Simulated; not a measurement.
**Sn: response to strain**

Aim: deform Sn (equal xy, yz and zx engineering shear strains of +3 %) and compute stress, forces and field gradients with LAPW, PAW and all-electron datasets made for the crystal.

Computed with an electronic-structure code (DFT LDA, scalar-relativistic, unless a step's input says otherwise).

**1. Starting point**

The structure is tetragonal, space group I4_1/amd (No. 141). The conventional cell has a = 5.832 Å, b = 5.832 Å, c = 3.181 Å, α = 90.00°, β = 90.00°, γ = 90.00°. Around Sn (site symmetry -4m2) lie 6 Sn at 3.02 to 3.18 Å.

As a file:

```xyz
2
Lattice="-2.9158 2.9158 1.5906 2.9158 -2.9159 1.5906 2.9158 2.9159 -1.5907" Properties=species:S:1:pos:R:3 pbc="T T T"
Sn    0.0000    0.0000    0.0000
Sn    0.0000    2.9158    0.7953
```

Atoms are numbered in the order of the input: Sn1, Sn2.

**2. After the deformation**

Space group I4_1/amd before, C2/c after.

**3. LAPW, all electrons**

input.yaml

```yaml
crystal:
  lattice:
    - [-2.8482525, 2.895972, 1.59065]
    - [2.895972, -2.8482525, 1.59065]
    - [2.935728, 2.935728, -1.5031745]
  atoms:
    - { symbol: Sn, position: [0.0, 0.0, 0.0] }
    - { symbol: Sn, position: [0.75, 0.25, 0.5] }
kpoints:
  mp_grid: { grid: [15, 15, 15] }
  band_path:
    path:
      - [0.0, 0.0, 0.0]
      - [-0.5, 0.5, 0.0]
      - [-0.5, 0.5, -0.5]
      - [0.0, 0.0, -0.5]
      - [0.0, 0.0, 0.0]
      - [0.0, 0.5, -0.5]
      - [0.0, 0.0, 0.0]
      - [0.0, 0.5, 0.0]
    npoints: 5
scf:
  occupations: { method: fermi_dirac, width: 0.05 }
hamiltonian:
  xc: lda
  pseudopotentials: { kind: all_electron, lapw: { basis_error: 0.0005 } }
output:
  forces: true
  stress: true
  eigenvalues: true
```

Started as:

```
$ dft run input.yaml --threads 1 --pin off --max-ram 3072MiB --backend cpu --events-out ev --progress --plain --runs-dir out
```

The log of the run (excerpt; [...] marks lines left out):

```text
LAPW: plane waves up to 7.832 Å⁻¹, error target 5.0e-4 eV per atom; small_component_spin mean_spin; Sn in spheres of 1.500 Å, 22 of its electrons in bands, Dirac shells []
[...]
Pseudopotentials: kind: all_electron
Pseudopotential: Sn, LAPW, valence charge 22, Koelling and Harmon's equation, gaussian nucleus
Functional definition: SPW92
[...]
Crystal: 2 atoms, lattice volume = 54.060 Å³
Basis set: ecut = 233.6778830920859 eV, 435 PW (Γ), FFT grids on a1+a2, a2, a3, exchange–correlation at level 2
Bands: 27, of which v1, the nominal top of the filled ones, is band 22 counted from 1 (21 counted from 0)
Symmetry: 4 space group operations
Space group: C2/c (ITA 15), of the structure as read, at distance tolerance 3.8e-5 Å
k-points: 904 of 3375
[...]
SCF iter   1: F=—  HF=-335889.865383 eV  |F-HF|=—  |Δ(HF+E_count)|=         —  Δρ=9.88e-3  dr2=3.74e-2  ethr=8.45e-5  ⟨swp⟩=3.0  Hψ=167519  notcnv=0
[...]
SCF iter   8: F=-335889.829876 eV  HF=-335889.829876 eV  |F-HF|=3.67e-8  |Δ(HF+E_count)|=   3.66e-7  Δρ=1.15e-5  dr2=7.72e-8  ethr=1.78e-9  ⟨swp⟩=2.0  Hψ=70947  notcnv=0
[...]
NSCF: frozen V_eff on 36 k-points
SCF converged after 8 iterations
Free energy (F): -335889.829876 eV
[...]
E sigma→0 (E₀):  -335889.825731 eV
Entropy (-TS):   -0.008291 eV (-4.145 meV/atom)
Fermi energy:    13.404433 eV
[...]
--- Forces (eV/Å), atoms counted from 1 ---
  atom   1  Sn    -0.05481605     0.05481605    -0.00000000
  atom   2  Sn     0.05481605    -0.05481605     0.00000000
[...]
--- Stress (GPa, compression-positive) ---
       -1.400831      -0.739006      -0.771909
       -0.739006      -1.400831      -0.771909
       -0.771909      -0.771909      -2.275337
  P = ⅓ Tr σ = -1.6923 GPa (-16.923 kbar)
--- Band table (eV; the first three rows and the last of 904) ---
  k-point 0: bands = ["-115.5018", "-115.5009", "-71.4276", "-71.4273", "-71.4183", "-71.4173", "-71.4108", "-71.4093", "-8.1194", "-8.0275", "-7.9887", "-7.9703", "-7.8195", "-7.8186", "-7.8092", "-7.8077", "-7.7199", "-7.6093", "2.2209", "9.6625", "11.2394", "11.6615", "16.5225", [...]
[...]
```

Wall time 4.7 min (1 thread of Arm Neoverse V1, shared host); peak memory 2.3 GiB.

Read from it: pressure -1.69 GPa; no gap; largest force 0.078 eV/Å.

**4. PAW with frozen cores**

input.yaml

```yaml
crystal:
  lattice:
    - [-2.8482525, 2.895972, 1.59065]
    - [2.895972, -2.8482525, 1.59065]
    - [2.935728, 2.935728, -1.5031745]
  atoms:
    - { symbol: Sn, position: [0.0, 0.0, 0.0] }
    - { symbol: Sn, position: [0.75, 0.25, 0.5] }
kpoints:
  mp_grid: { grid: [15, 15, 15] }
scf:
  occupations: { method: fermi_dirac, width: 0.05 }
hamiltonian:
  xc: lda
  pseudopotentials: { kind: paw }
output:
  forces: true
  stress: true
  eigenvalues: true
  efg: { contact_densities: true }
```

Started as:

```
$ dft run input.yaml --threads 1 --pin off --max-ram 3072MiB --backend cpu --events-out ev --progress --plain --runs-dir out
```

The log of the run (excerpt; [...] marks lines left out):

```text
Sn: output.efg is read without spin–orbit coupling, which moves field gradients at and beside such atoms by some per cent and up to a factor of two; PAW files take it under magnetization.noncollinear and magnetization.spin_orbit
[...]
Pseudopotentials: kind: paw
Pseudopotential: Sn, paw, valence charge 14, recommended cutoff 420 eV (normal)
[... 1 set-up line as earlier in the session ...]
[...]
Crystal: 2 atoms, lattice volume = 54.060 Å³
Basis set: ecut = 420 eV, 1069 PW (Γ)
Bands: 18, of which v1, the nominal top of the filled ones, is band 14 counted from 1 (13 counted from 0)
[... 2 set-up lines as earlier in the session ...]
k-points: 904 of 3375
[...]
SCF iter   1: F=—  HF=-11759.055788 eV  |F-HF|=—  |Δ(HF+E_count)|=         —  Δρ=6.56e-3  dr2=1.04e-2  ethr=1.77e-3  ⟨swp⟩=6.0  Hψ=83546  notcnv=0
[...]
  atom   1  Sn    -0.05499570     0.05499570    -0.00000000
  atom   2  Sn     0.05499570    -0.05499570     0.00000000
[...]
--- Stress (GPa, compression-positive) ---
       -1.414260      -0.738551      -0.771435
       -0.738551      -1.414260      -0.771435
       -0.771435      -0.771435      -2.290569
  P = ⅓ Tr σ = -1.7064 GPa (-17.064 kbar)
--- PAW observables at the nuclei: V_zz in 10²¹ V/m², potentials from the cell's mean, atoms counted from 1 ---
  atom   1  Sn V_zz =    +4.572495   η = 0.0044   by run symmetry: allowed
            electrostatic potential = -8174.272864 V   contact ρ = 1231487.887620 e/Å³
  atom   2  Sn V_zz =    +4.572495   η = 0.0044   by run symmetry: allowed
            electrostatic potential = -8174.272864 V   contact ρ = 1231487.887620 e/Å³
--- Band table (eV; the first three rows and the last of 904) ---
  k-point 0: bands = ["-11.0948", "-11.0052", "-10.9647", "-10.9482", "-10.7975", "-10.7965", "-10.7872", "-10.7856", "-10.6966", "-10.5860", "-0.7410", "6.6986", "8.2781", "8.7001", "13.5595", "16.5921", "16.7103", "17.1859"]
[...]
```

Run time: 53 s. Hardware: 1 thread of Arm Neoverse V1, shared host; peak memory 0.89 GiB.

Result: pressure -1.71 GPa; no gap; largest force 0.078 eV/Å; Vzz Sn1 4.57 (η = 0.00) (10²¹ V/m²).

**5. All-electron PAW on datasets made for the crystal**

Changes to input.yaml since step 4:

```diff
@@ -14,3 +14,3 @@
   xc: lda
-  pseudopotentials: { kind: paw }
+  pseudopotentials: { kind: all_electron, datasets: crystal }
 output:
```

Started as:

```
$ dft run input.yaml --threads 1 --pin off --max-ram 3072MiB --backend cpu --events-out ev --progress --plain --runs-dir out
```

The log of the run (excerpt; [...] marks lines left out):

```text
[...]
band count auto-derived: 20 (N_el = 28.0; filled up to band 14; 18 by the electrons, moments and atoms)
Sn: output.efg is read without spin–orbit coupling, which moves field gradients at and beside such atoms by some per cent and up to a factor of two; PAW files take it under magnetization.noncollinear and magnetization.spin_orbit
[...]
[... 1 set-up line as earlier in the session ...]
Pseudopotential: Sn, paw, valence charge 14, recommended cutoff 240 eV (normal), Koelling and Harmon's equation, gaussian nucleus
[... 1 set-up line as earlier in the session ...]
[...]
Crystal: 2 atoms, lattice volume = 54.060 Å³
Basis set: ecut = 240 eV, 453 PW (Γ)
Bands: 20, of which v1, the nominal top of the filled ones, is band 14 counted from 1 (13 counted from 0)
[... 2 set-up lines as earlier in the session ...]
k-points: 904 of 3375
[...]
  atom   1  Sn    -0.05487470     0.05487470    -0.00000000
  atom   2  Sn     0.05487470    -0.05487470     0.00000000
[...]
--- Stress (GPa, compression-positive) ---
       -1.400532      -0.739005      -0.772009
       -0.739005      -1.400532      -0.772009
       -0.772009      -0.772009      -2.275390
  P = ⅓ Tr σ = -1.6922 GPa (-16.922 kbar)
--- PAW observables at the nuclei: V_zz in 10²¹ V/m², potentials from the cell's mean, atoms counted from 1 ---
  atom   1  Sn V_zz =    +4.635856   η = 0.0071   by run symmetry: allowed
            electrostatic potential = -8170.255253 V   contact ρ = 1231370.549492 e/Å³
  atom   2  Sn V_zz =    +4.635856   η = 0.0071   by run symmetry: allowed
            electrostatic potential = -8170.255253 V   contact ρ = 1231370.549492 e/Å³
--- Band table (eV; the first three rows and the last of 904) ---
  k-point 0: bands = ["-8.1194", "-8.0270", "-7.9887", "-7.9698", "-7.8190", "-7.8182", "-7.8087", "-7.8073", "-7.7199", "-7.6093", "2.2210", "9.6626", "11.2395", "11.6615", "16.5225", "19.5527", "19.6707", "20.1483"]
[...]
```

Wall time 2.2 min (1 thread of Arm Neoverse V1, shared host); peak memory 1.6 GiB.

Result: pressure -1.69 GPa; no gap; largest force 0.078 eV/Å; Vzz Sn1 4.64 (η = 0.01) (10²¹ V/m²).

**6. Side by side**

Stress (GPa, compression positive):

| method | xx | yy | zz | yz | xz | xy |
| --- | --- | --- | --- | --- | --- | --- |
| LAPW | -1.40 | -1.40 | -2.28 | -0.77 | -0.77 | -0.74 |
| PAW | -1.41 | -1.41 | -2.29 | -0.77 | -0.77 | -0.74 |
| crystal datasets | -1.40 | -1.40 | -2.28 | -0.77 | -0.77 | -0.74 |

Forces (eV/Å):

| atom | LAPW x | LAPW y | LAPW z | PAW x | PAW y | PAW z | crystal datasets x | crystal datasets y | crystal datasets z |
| --- | --- | --- | --- | --- | --- | --- | --- | --- | --- |
| Sn1 | -0.055 | 0.055 | 0.000 | -0.055 | 0.055 | 0.000 | -0.055 | 0.055 | 0.000 |
| Sn2 | 0.055 | -0.055 | 0.000 | 0.055 | -0.055 | 0.000 | 0.055 | -0.055 | 0.000 |

```
          method  pressure (GPa)  largest force (eV/Å)  Vzz Sn1 (10²¹ V/m²)  SCF cycles, all passes
            LAPW           -1.69                 0.078                    –                       8
             PAW           -1.71                 0.078                 4.57                       7
crystal datasets           -1.69                 0.078                 4.64                       8
```

**7. What came out**

```
                                 quantity                                              value
                                 pressure  LAPW -1.69, PAW -1.71, crystal datasets -1.69 GPa
largest shear or deviatoric stress (LAPW)                                           0.77 GPa
```

In words: The largest part of the stress beyond the pressure is 0.77 GPa in size; the atoms are carried along and not relaxed. No run of the undeformed cell stands beside it, so the pressure holds what the given cell had before the change. PAW: stress within 0.02 GPa of LAPW, forces within 1 meV/Å. Crystal datasets: stress within 0.01 GPa of LAPW, forces within 1 meV/Å.
